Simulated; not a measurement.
# BAsH2 (triplet): PBE, BLYP, r2SCAN, B97M-V, PBE0, B3LYP over vertical spin and charge gaps, def2-QZVPP

How well do these functionals follow the top wave-function level for BAsH2 (triplet) over vertical spin and charge gaps?

Computed with an electronic-structure code, Gaussian basis. Level: def2-QZVPP, all electrons in the functionals.

To be run: PBE, BLYP, r2SCAN, B97M-V, PBE0, B3LYP, at charge 0, triplet; charge 0, singlet; charge 0, quintet; charge 1, doublet; charge 1, quartet.

10 further runs of the same task are left out: 10 set aside as unsound or not needed.

## Step 1: The system

The geometry is a PBE0/def2-TZVP stationary point (not a proven minimum). No spin-orbit coupling is included. The filled d shell of As may be among the frozen orbitals whatever the setting's name suggests; the logs give the count.

4 atoms, charge 0, spin multiplicity 3.

Atoms are counted from 1 here; the program's logs count them from 0.

Bond lengths: B1–As2 2.001 Å, B1–H3 1.196 Å, B1–H4 1.196 Å. Angles: As2–B1–H3 120.3°, As2–B1–H4 120.3°, H3–B1–H4 119.4°.

No dispersion term is added; B97M-V holds VV10 nonlocal correlation. B3LYP takes the VWN-RPA correlation.

The geometry shown and the zero of energy belong to the point charge 0, triplet. The yardstick, RCCSD(T), and other wave-function levels (R restricted, U unrestricted, valence and pair active spaces) come from earlier runs.

## Step 2: PBE, charge 0, triplet

The input, in.yaml:

```yaml
crystal:
  periodic: [false, false, false]
  atoms:
    - {symbol: B, position_ang: [0.000000, 0.000000, 1.694964]}
    - {symbol: As, position_ang: [0.000000, 0.000000, -0.306417]}
    - {symbol: H, position_ang: [0.000000, 1.033096, 2.298238]}
    - {symbol: H, position_ang: [0.000000, -1.033095, 2.298238]}
basis:
  gaussian: {orbitals: "def2-QZVPP.json"}
magnetization: {spin_polarized: true, initial_magnetization: 2}
hamiltonian: {xc: {name: PBE}}
output: {orbitals: {seedname: orbitals}}
```

Command:

```console
$ dft run in.yaml --threads 1 --pin off --events-out ev --progress --plain --max-ram 2393MiB
```

Output (excerpt; [...] marks lines left out):

```text
Functional definition: PBE
  name "PBE"
  cite "Perdew, Burke & Ernzerhof, Phys. Rev. Lett. 77, 3865 (1996) doi:10.1103/PhysRevLett.77.3865"
  parent pbe
[...]
812 factors; their error is unknown
[...]
mean field -61539.26968880 eV, -2261.5264482484 hartree, gradient 2.4e-5 eV, S^2 2.003605; 0 other end points of the search recorded, 0 dependent functions left out
reference -61539.26972919 eV, -2261.5264497325 hartree; 21, 19 occupied and 185, 187 virtual orbitals, 812 factors
Total energy: -61539.26972919 eV, -2261.5264497325 hartree
```

Wall time 4.2 s (1 thread of Arm Neoverse V2, shared host).

From the report: ⟨S²⟩ of the determinant 2.004 (pure triplet: 2.00).

## Step 3: PBE, charge 0, singlet

Changes to in.yaml since step 2:

```diff
@@ -9,3 +9,3 @@
   gaussian: {orbitals: "def2-QZVPP.json"}
-magnetization: {spin_polarized: true, initial_magnetization: 2}
+magnetization: {spin_polarized: true, initial_magnetization: 0}
 hamiltonian: {xc: {name: PBE}}
```

The command is unchanged.

Output (excerpt; [...] marks lines left out):

```text
Functional definition: PBE
  name "PBE"
  cite "Perdew, Burke & Ernzerhof, Phys. Rev. Lett. 77, 3865 (1996) doi:10.1103/PhysRevLett.77.3865"
  parent pbe
[...]
812 factors; their error is unknown
[...]
mean field -61539.29450997 eV, -2261.5273604096 hartree, gradient 1.2e-5 eV, S^2 0.632568; 12 other end points of the search recorded, 0 dependent functions left out
reference -61539.29454845 eV, -2261.5273618234 hartree; 20, 20 occupied and 186, 186 virtual orbitals, 812 factors
Total energy: -61539.29454845 eV, -2261.5273618234 hartree
```

Wall time 27 s (1 thread of Arm Neoverse V2, shared host); peak memory 0.44 GiB.

From the report: ⟨S²⟩ of the determinant 0.633 (pure singlet: 0.00). The determinant is far from a pure spin state, so its energy mixes those of several spin states (harmless only where they are near-degenerate, as at dissociation).

From charge 0, triplet: -0.025 eV.

## Step 4: PBE, charge 0, quintet

Changes to in.yaml since step 3:

```diff
@@ -9,3 +9,3 @@
   gaussian: {orbitals: "def2-QZVPP.json"}
-magnetization: {spin_polarized: true, initial_magnetization: 0}
+magnetization: {spin_polarized: true, initial_magnetization: 4}
 hamiltonian: {xc: {name: PBE}}
```

Launched as before.

Output (excerpt; [...] marks lines left out):

```text
Functional definition: PBE
  name "PBE"
  cite "Perdew, Burke & Ernzerhof, Phys. Rev. Lett. 77, 3865 (1996) doi:10.1103/PhysRevLett.77.3865"
  parent pbe
[...]
812 factors; their error is unknown
[...]
mean field -61535.59793870 eV, -2261.3915139208 hartree, gradient 3.6e-5 eV, S^2 6.003872; 3 other end points of the search recorded, 0 dependent functions left out
reference -61535.59798240 eV, -2261.3915155269 hartree; 22, 18 occupied and 184, 188 virtual orbitals, 812 factors
Total energy: -61535.59798240 eV, -2261.3915155269 hartree
```

It took 9.5 s on 1 thread of Arm Neoverse V2, shared host; peak memory 0.37 GiB.

From the report: ⟨S²⟩ of the determinant 6.004 (pure quintet: 6.00).

From charge 0, triplet: +3.672 eV.

## Step 5: PBE, charge 1, doublet

Changes to in.yaml since step 4:

```diff
@@ -9,3 +9,4 @@
   gaussian: {orbitals: "def2-QZVPP.json"}
-magnetization: {spin_polarized: true, initial_magnetization: 4}
+total_charge: 1
+magnetization: {spin_polarized: true, initial_magnetization: 1}
 hamiltonian: {xc: {name: PBE}}
```

The command is unchanged.

Output (excerpt; [...] marks lines left out):

```text
Functional definition: PBE
  name "PBE"
  cite "Perdew, Burke & Ernzerhof, Phys. Rev. Lett. 77, 3865 (1996) doi:10.1103/PhysRevLett.77.3865"
  parent pbe
[...]
812 factors; their error is unknown
[...]
mean field -61530.38292145 eV, -2261.1998655719 hartree, gradient 4.7e-5 eV, S^2 0.754605; 13 other end points of the search recorded, 0 dependent functions left out
reference -61530.38296186 eV, -2261.1998670566 hartree; 20, 19 occupied and 186, 187 virtual orbitals, 812 factors
Total energy: -61530.38296186 eV, -2261.1998670566 hartree
```

It took 29 s on 1 thread of Arm Neoverse V2, shared host; peak memory 0.44 GiB.

From the report: ⟨S²⟩ of the determinant 0.755 (pure doublet: 0.75).

From charge 0, triplet: +8.887 eV.

## Step 6: PBE, charge 1, quartet

Changes to in.yaml since step 5:

```diff
@@ -10,3 +10,3 @@
 total_charge: 1
-magnetization: {spin_polarized: true, initial_magnetization: 1}
+magnetization: {spin_polarized: true, initial_magnetization: 3}
 hamiltonian: {xc: {name: PBE}}
```

Launched as before.

Output (excerpt; [...] marks lines left out):

```text
Functional definition: PBE
  name "PBE"
  cite "Perdew, Burke & Ernzerhof, Phys. Rev. Lett. 77, 3865 (1996) doi:10.1103/PhysRevLett.77.3865"
  parent pbe
[...]
812 factors; their error is unknown
[...]
mean field -61529.20947096 eV, -2261.1567420616 hartree, gradient 4.1e-5 eV, S^2 3.751369; 3 other end points of the search recorded, 0 dependent functions left out
reference -61529.20951315 eV, -2261.1567436123 hartree; 21, 18 occupied and 185, 188 virtual orbitals, 812 factors
Total energy: -61529.20951315 eV, -2261.1567436123 hartree
```

It took 9 s on 1 thread of Arm Neoverse V2, shared host; peak memory 0.37 GiB.

From the report: ⟨S²⟩ of the determinant 3.751 (pure quartet: 3.75).

From charge 0, triplet: +10.060 eV.

## Step 7: BLYP, charge 0, triplet

Changes to in.yaml since step 6:

```diff
@@ -9,5 +9,3 @@
   gaussian: {orbitals: "def2-QZVPP.json"}
-total_charge: 1
-magnetization: {spin_polarized: true, initial_magnetization: 3}
-hamiltonian: {xc: {name: PBE}}
-output: {orbitals: {seedname: orbitals}}
+magnetization: {spin_polarized: true, initial_magnetization: 2}
+hamiltonian: {xc: {name: BLYP}}
```

Same command.

Output (excerpt; [...] marks lines left out):

```text
Functional definition: BLYP
  name "BLYP"
  cite "Becke, Phys. Rev. A 38, 3098 (1988) doi:10.1103/PhysRevA.38.3098"
  cite "Lee, Yang & Parr, Phys. Rev. B 37, 785 (1988) doi:10.1103/PhysRevB.37.785"
[...]
812 factors; their error is unknown
[...]
mean field -61550.72653996 eV, -2261.9474797626 hartree, gradient 2.6e-5 eV, S^2 2.002405; 0 other end points of the search recorded, 0 dependent functions left out
reference -61550.72683089 eV, -2261.9474904542 hartree; 21, 19 occupied and 185, 187 virtual orbitals, 812 factors
Total energy: -61550.72683089 eV, -2261.9474904542 hartree
```

Run time: 5.5 s. Hardware: 1 thread of Arm Neoverse V2, shared host.

From the report: ⟨S²⟩ of the determinant 2.002 (pure triplet: 2.00).

## Step 8: BLYP, charge 0, singlet

Changes to in.yaml since step 7:

```diff
@@ -9,3 +9,3 @@
   gaussian: {orbitals: "def2-QZVPP.json"}
-magnetization: {spin_polarized: true, initial_magnetization: 2}
+magnetization: {spin_polarized: true, initial_magnetization: 0}
 hamiltonian: {xc: {name: BLYP}}
```

Launched as before.

Output (excerpt; [...] marks lines left out):

```text
Functional definition: BLYP
  name "BLYP"
  cite "Becke, Phys. Rev. A 38, 3098 (1988) doi:10.1103/PhysRevA.38.3098"
  cite "Lee, Yang & Parr, Phys. Rev. B 37, 785 (1988) doi:10.1103/PhysRevB.37.785"
[...]
812 factors; their error is unknown
[...]
mean field -61550.82590992 eV, -2261.9511315412 hartree, gradient 2.0e-5 eV, S^2 0.605011; 15 other end points of the search recorded, 0 dependent functions left out
reference -61550.82619673 eV, -2261.9511420814 hartree; 20, 20 occupied and 186, 186 virtual orbitals, 812 factors
Total energy: -61550.82619673 eV, -2261.9511420814 hartree
```

It took 32 s on 1 thread of Arm Neoverse V2, shared host; peak memory 0.44 GiB.

From the report: ⟨S²⟩ of the determinant 0.605 (pure singlet: 0.00). The determinant is far from a pure spin state, so its energy mixes those of several spin states (harmless only where they are near-degenerate, as at dissociation).

From charge 0, triplet: -0.099 eV.

## Step 9: BLYP, charge 0, quintet

Changes to in.yaml since step 8:

```diff
@@ -9,3 +9,3 @@
   gaussian: {orbitals: "def2-QZVPP.json"}
-magnetization: {spin_polarized: true, initial_magnetization: 0}
+magnetization: {spin_polarized: true, initial_magnetization: 4}
 hamiltonian: {xc: {name: BLYP}}
```

Launched as before.

Output (excerpt; [...] marks lines left out):

```text
Functional definition: BLYP
  name "BLYP"
  cite "Becke, Phys. Rev. A 38, 3098 (1988) doi:10.1103/PhysRevA.38.3098"
  cite "Lee, Yang & Parr, Phys. Rev. B 37, 785 (1988) doi:10.1103/PhysRevB.37.785"
[...]
812 factors; their error is unknown
[...]
mean field -61546.83022003 eV, -2261.8042926461 hartree, gradient 5.2e-5 eV, S^2 6.003066; 3 other end points of the search recorded, 0 dependent functions left out
reference -61546.83050807 eV, -2261.8043032317 hartree; 22, 18 occupied and 184, 188 virtual orbitals, 812 factors
Total energy: -61546.83050807 eV, -2261.8043032317 hartree
```

It took 10 s on 1 thread of Arm Neoverse V2, shared host; peak memory 0.37 GiB.

From the report: ⟨S²⟩ of the determinant 6.003 (pure quintet: 6.00).

From charge 0, triplet: +3.896 eV.

## Step 10: BLYP, charge 1, doublet

Changes to in.yaml since step 9:

```diff
@@ -9,3 +9,4 @@
   gaussian: {orbitals: "def2-QZVPP.json"}
-magnetization: {spin_polarized: true, initial_magnetization: 4}
+total_charge: 1
+magnetization: {spin_polarized: true, initial_magnetization: 1}
 hamiltonian: {xc: {name: BLYP}}
```

The command is unchanged.

Output (excerpt; [...] marks lines left out):

```text
Functional definition: BLYP
  name "BLYP"
  cite "Becke, Phys. Rev. A 38, 3098 (1988) doi:10.1103/PhysRevA.38.3098"
  cite "Lee, Yang & Parr, Phys. Rev. B 37, 785 (1988) doi:10.1103/PhysRevB.37.785"
[...]
812 factors; their error is unknown
[...]
mean field -61542.04258407 eV, -2261.6283502697 hartree, gradient 5.3e-5 eV, S^2 0.752801; 13 other end points of the search recorded, 0 dependent functions left out
reference -61542.04286926 eV, -2261.6283607503 hartree; 20, 19 occupied and 186, 187 virtual orbitals, 812 factors
Total energy: -61542.04286926 eV, -2261.6283607503 hartree
```

Wall time 36 s (1 thread of Arm Neoverse V2, shared host); peak memory 0.49 GiB.

From the report: ⟨S²⟩ of the determinant 0.753 (pure doublet: 0.75).

From charge 0, triplet: +8.684 eV.

## Step 11: BLYP, charge 1, quartet

Changes to in.yaml since step 10:

```diff
@@ -10,3 +10,3 @@
 total_charge: 1
-magnetization: {spin_polarized: true, initial_magnetization: 1}
+magnetization: {spin_polarized: true, initial_magnetization: 3}
 hamiltonian: {xc: {name: BLYP}}
```

The command is unchanged.

Output (excerpt; [...] marks lines left out):

```text
Functional definition: BLYP
  name "BLYP"
  cite "Becke, Phys. Rev. A 38, 3098 (1988) doi:10.1103/PhysRevA.38.3098"
  cite "Lee, Yang & Parr, Phys. Rev. B 37, 785 (1988) doi:10.1103/PhysRevB.37.785"
[...]
812 factors; their error is unknown
[...]
mean field -61540.71551667 eV, -2261.5795814424 hartree, gradient 6.0e-5 eV, S^2 3.751244; 3 other end points of the search recorded, 0 dependent functions left out
reference -61540.71579946 eV, -2261.5795918348 hartree; 21, 18 occupied and 185, 188 virtual orbitals, 812 factors
Total energy: -61540.71579946 eV, -2261.5795918348 hartree
```

Run time: 10 s. Hardware: 1 thread of Arm Neoverse V2, shared host; peak memory 0.37 GiB.

From the report: ⟨S²⟩ of the determinant 3.751 (pure quartet: 3.75).

From charge 0, triplet: +10.011 eV.

## Step 12: r2SCAN, charge 0, triplet

Changes to in.yaml since step 11:

```diff
@@ -9,4 +9,3 @@
   gaussian: {orbitals: "def2-QZVPP.json"}
-total_charge: 1
-magnetization: {spin_polarized: true, initial_magnetization: 3}
-hamiltonian: {xc: {name: BLYP}}
+magnetization: {spin_polarized: true, initial_magnetization: 2}
+hamiltonian: {xc: {name: r2SCAN}}
```

The command is unchanged.

Output (excerpt; [...] marks lines left out):

```text
Functional definition: r2SCAN
  name "r2SCAN"
  cite "Furness, Kaplan, Ning, Perdew & Sun, J. Phys. Chem. Lett. 11, 8208 (2020) doi:10.1021/acs.jpclett.0c02405"
  cite "Furness, Kaplan, Ning, Perdew & Sun, J. Phys. Chem. Lett. 11, 9248 (2020) doi:10.1021/acs.jpclett.0c03077"
  parent r2scan
[...]
812 factors; their error is unknown
[...]
mean field -61548.89822529 eV, -2261.8802904377 hartree, gradient 8.3e-5 eV, S^2 2.007700; 0 other end points of the search recorded, 0 dependent functions left out
reference -61548.89824147 eV, -2261.8802910325 hartree; 21, 19 occupied and 185, 187 virtual orbitals, 812 factors
Total energy: -61548.89824147 eV, -2261.8802910325 hartree
```

Run time: 9 s. Hardware: 1 thread of Arm Neoverse V2, shared host; peak memory 0.26 GiB.

From the report: ⟨S²⟩ of the determinant 2.008 (pure triplet: 2.00).

## Step 13: r2SCAN, charge 0, singlet

Changes to in.yaml since step 12:

```diff
@@ -9,3 +9,3 @@
   gaussian: {orbitals: "def2-QZVPP.json"}
-magnetization: {spin_polarized: true, initial_magnetization: 2}
+magnetization: {spin_polarized: true, initial_magnetization: 0}
 hamiltonian: {xc: {name: r2SCAN}}
```

The command is unchanged.

Output (excerpt; [...] marks lines left out):

```text
Functional definition: r2SCAN
  name "r2SCAN"
  cite "Furness, Kaplan, Ning, Perdew & Sun, J. Phys. Chem. Lett. 11, 8208 (2020) doi:10.1021/acs.jpclett.0c02405"
  cite "Furness, Kaplan, Ning, Perdew & Sun, J. Phys. Chem. Lett. 11, 9248 (2020) doi:10.1021/acs.jpclett.0c03077"
  parent r2scan
[...]
812 factors; their error is unknown
[...]
mean field -61548.85599044 eV, -2261.8787383358 hartree, gradient 1.8e-5 eV, S^2 0.796357; 8 other end points of the search recorded, 0 dependent functions left out
reference -61548.85600661 eV, -2261.8787389297 hartree; 20, 20 occupied and 186, 186 virtual orbitals, 812 factors
Total energy: -61548.85600661 eV, -2261.8787389297 hartree
```

Run time: 62 s. Hardware: 1 thread of Arm Neoverse V2, shared host; peak memory 0.51 GiB.

From the report: ⟨S²⟩ of the determinant 0.796 (pure singlet: 0.00). The determinant is far from a pure spin state, so its energy mixes those of several spin states (harmless only where they are near-degenerate, as at dissociation).

From charge 0, triplet: +0.042 eV.

## Step 14: r2SCAN, charge 0, quintet

Changes to in.yaml since step 13:

```diff
@@ -9,3 +9,3 @@
   gaussian: {orbitals: "def2-QZVPP.json"}
-magnetization: {spin_polarized: true, initial_magnetization: 0}
+magnetization: {spin_polarized: true, initial_magnetization: 4}
 hamiltonian: {xc: {name: r2SCAN}}
```

The command is unchanged.

Output (excerpt; [...] marks lines left out):

```text
Functional definition: r2SCAN
  name "r2SCAN"
  cite "Furness, Kaplan, Ning, Perdew & Sun, J. Phys. Chem. Lett. 11, 8208 (2020) doi:10.1021/acs.jpclett.0c02405"
  cite "Furness, Kaplan, Ning, Perdew & Sun, J. Phys. Chem. Lett. 11, 9248 (2020) doi:10.1021/acs.jpclett.0c03077"
  parent r2scan
[...]
812 factors; their error is unknown
[...]
mean field -61545.22941430 eV, -2261.7454641206 hartree, gradient 8.5e-5 eV, S^2 6.007524; 0 other end points of the search recorded, 0 dependent functions left out
reference -61545.22943281 eV, -2261.7454648009 hartree; 22, 18 occupied and 184, 188 virtual orbitals, 812 factors
Total energy: -61545.22943281 eV, -2261.7454648009 hartree
```

It took 9.5 s on 1 thread of Arm Neoverse V2, shared host; peak memory 0.26 GiB.

From the report: ⟨S²⟩ of the determinant 6.008 (pure quintet: 6.00).

From charge 0, triplet: +3.669 eV.

## Step 15: r2SCAN, charge 1, doublet

Changes to in.yaml since step 14:

```diff
@@ -9,3 +9,4 @@
   gaussian: {orbitals: "def2-QZVPP.json"}
-magnetization: {spin_polarized: true, initial_magnetization: 4}
+total_charge: 1
+magnetization: {spin_polarized: true, initial_magnetization: 1}
 hamiltonian: {xc: {name: r2SCAN}}
```

Same command.

Output (excerpt; [...] marks lines left out):

```text
Functional definition: r2SCAN
  name "r2SCAN"
  cite "Furness, Kaplan, Ning, Perdew & Sun, J. Phys. Chem. Lett. 11, 8208 (2020) doi:10.1021/acs.jpclett.0c02405"
  cite "Furness, Kaplan, Ning, Perdew & Sun, J. Phys. Chem. Lett. 11, 9248 (2020) doi:10.1021/acs.jpclett.0c03077"
  parent r2scan
[...]
812 factors; their error is unknown
[...]
mean field -61539.79011152 eV, -2261.5455734303 hartree, gradient 2.5e-6 eV, S^2 0.756569; 6 other end points of the search recorded, 0 dependent functions left out
reference -61539.79012679 eV, -2261.5455739917 hartree; 20, 19 occupied and 186, 187 virtual orbitals, 812 factors
Total energy: -61539.79012679 eV, -2261.5455739917 hartree
```

Wall time 38 s (1 thread of Arm Neoverse V2, shared host); peak memory 0.47 GiB.

From the report: ⟨S²⟩ of the determinant 0.757 (pure doublet: 0.75).

From charge 0, triplet: +9.108 eV.

## Step 16: r2SCAN, charge 1, quartet

Changes to in.yaml since step 15:

```diff
@@ -10,3 +10,3 @@
 total_charge: 1
-magnetization: {spin_polarized: true, initial_magnetization: 1}
+magnetization: {spin_polarized: true, initial_magnetization: 3}
 hamiltonian: {xc: {name: r2SCAN}}
```

The command is unchanged.

Output (excerpt; [...] marks lines left out):

```text
Functional definition: r2SCAN
  name "r2SCAN"
  cite "Furness, Kaplan, Ning, Perdew & Sun, J. Phys. Chem. Lett. 11, 8208 (2020) doi:10.1021/acs.jpclett.0c02405"
  cite "Furness, Kaplan, Ning, Perdew & Sun, J. Phys. Chem. Lett. 11, 9248 (2020) doi:10.1021/acs.jpclett.0c03077"
  parent r2scan
[...]
812 factors; their error is unknown
[...]
mean field -61538.76478514 eV, -2261.5078933809 hartree, gradient 8.0e-5 eV, S^2 3.752489; 0 other end points of the search recorded, 0 dependent functions left out
reference -61538.76480085 eV, -2261.5078939582 hartree; 21, 18 occupied and 185, 188 virtual orbitals, 812 factors
Total energy: -61538.76480085 eV, -2261.5078939582 hartree
```

Wall time 10 s (1 thread of Arm Neoverse V2, shared host); peak memory 0.26 GiB.

From the report: ⟨S²⟩ of the determinant 3.752 (pure quartet: 3.75).

From charge 0, triplet: +10.133 eV.

## Step 17: B97M-V, charge 0, triplet

Changes to in.yaml since step 16:

```diff
@@ -9,4 +9,3 @@
   gaussian: {orbitals: "def2-QZVPP.json"}
-total_charge: 1
-magnetization: {spin_polarized: true, initial_magnetization: 3}
-hamiltonian: {xc: {name: r2SCAN}}
+magnetization: {spin_polarized: true, initial_magnetization: 2}
+hamiltonian: {xc: {name: B97M-V}}
```

The command is unchanged.

Output (excerpt; [...] marks lines left out):

```text
Functional definition: B97M-V
  name "B97M-V"
  cite "Mardirossian & Head-Gordon, J. Chem. Phys. 142, 074111 (2015) doi:10.1063/1.4907719"
  cite "Becke, J. Chem. Phys. 107, 8554 (1997) doi:10.1063/1.475007"
  cite "Vydrov & Van Voorhis, J. Chem. Phys. 133, 244103 (2010) doi:10.1063/1.3521275"
  # Of w^i u^j: cxij and so on, Table III.
[...]
  gx(w, u) = cx00 + cx01*u + cx02*u^2 + (cx10 + cx11*u)*w
[...]
  gos(w, u) = cos00 + cos01*u + cos03*u^3 + cos10*w + cos32*w^3*u^2
[...]
      + integral(e_c_pw_mod_opposite_spin*gos(b97_w_opposite, b97_u_opposite)) + vv10(b, c)
812 factors; their error is unknown
[...]
mean field -61538.65327772 eV, -2261.5037955587 hartree, gradient 8.8e-5 eV, S^2 2.006129; 0 other end points of the search recorded, 0 dependent functions left out
reference -61538.65333594 eV, -2261.5037976982 hartree; 21, 19 occupied and 185, 187 virtual orbitals, 812 factors
Total energy: -61538.65333594 eV, -2261.5037976982 hartree
```

It took 18 s on 1 thread of Arm Neoverse V2, shared host; peak memory 0.32 GiB.

From the report: ⟨S²⟩ of the determinant 2.006 (pure triplet: 2.00).

## Step 18: B97M-V, charge 0, singlet

Changes to in.yaml since step 17:

```diff
@@ -9,3 +9,3 @@
   gaussian: {orbitals: "def2-QZVPP.json"}
-magnetization: {spin_polarized: true, initial_magnetization: 2}
+magnetization: {spin_polarized: true, initial_magnetization: 0}
 hamiltonian: {xc: {name: B97M-V}}
```

The command is unchanged.

Output (excerpt; [...] marks lines left out):

```text
Functional definition: B97M-V
  name "B97M-V"
  cite "Mardirossian & Head-Gordon, J. Chem. Phys. 142, 074111 (2015) doi:10.1063/1.4907719"
  cite "Becke, J. Chem. Phys. 107, 8554 (1997) doi:10.1063/1.475007"
  cite "Vydrov & Van Voorhis, J. Chem. Phys. 133, 244103 (2010) doi:10.1063/1.3521275"
  # Of w^i u^j: cxij and so on, Table III.
[...]
  gx(w, u) = cx00 + cx01*u + cx02*u^2 + (cx10 + cx11*u)*w
[...]
  gos(w, u) = cos00 + cos01*u + cos03*u^3 + cos10*w + cos32*w^3*u^2
[...]
      + integral(e_c_pw_mod_opposite_spin*gos(b97_w_opposite, b97_u_opposite)) + vv10(b, c)
812 factors; their error is unknown
[...]
mean field -61538.61952803 eV, -2261.5025552806 hartree, gradient 4.4e-6 eV, S^2 0.662159; 7 other end points of the search recorded, 0 dependent functions left out
reference -61538.61958449 eV, -2261.5025573555 hartree; 20, 20 occupied and 186, 186 virtual orbitals, 812 factors
Total energy: -61538.61958449 eV, -2261.5025573555 hartree
```

It took 67 s on 1 thread of Arm Neoverse V2, shared host; peak memory 0.52 GiB.

From the report: ⟨S²⟩ of the determinant 0.662 (pure singlet: 0.00). The determinant is far from a pure spin state, so its energy mixes those of several spin states (harmless only where they are near-degenerate, as at dissociation).

From charge 0, triplet: +0.034 eV.

[end of part 1 of 2]
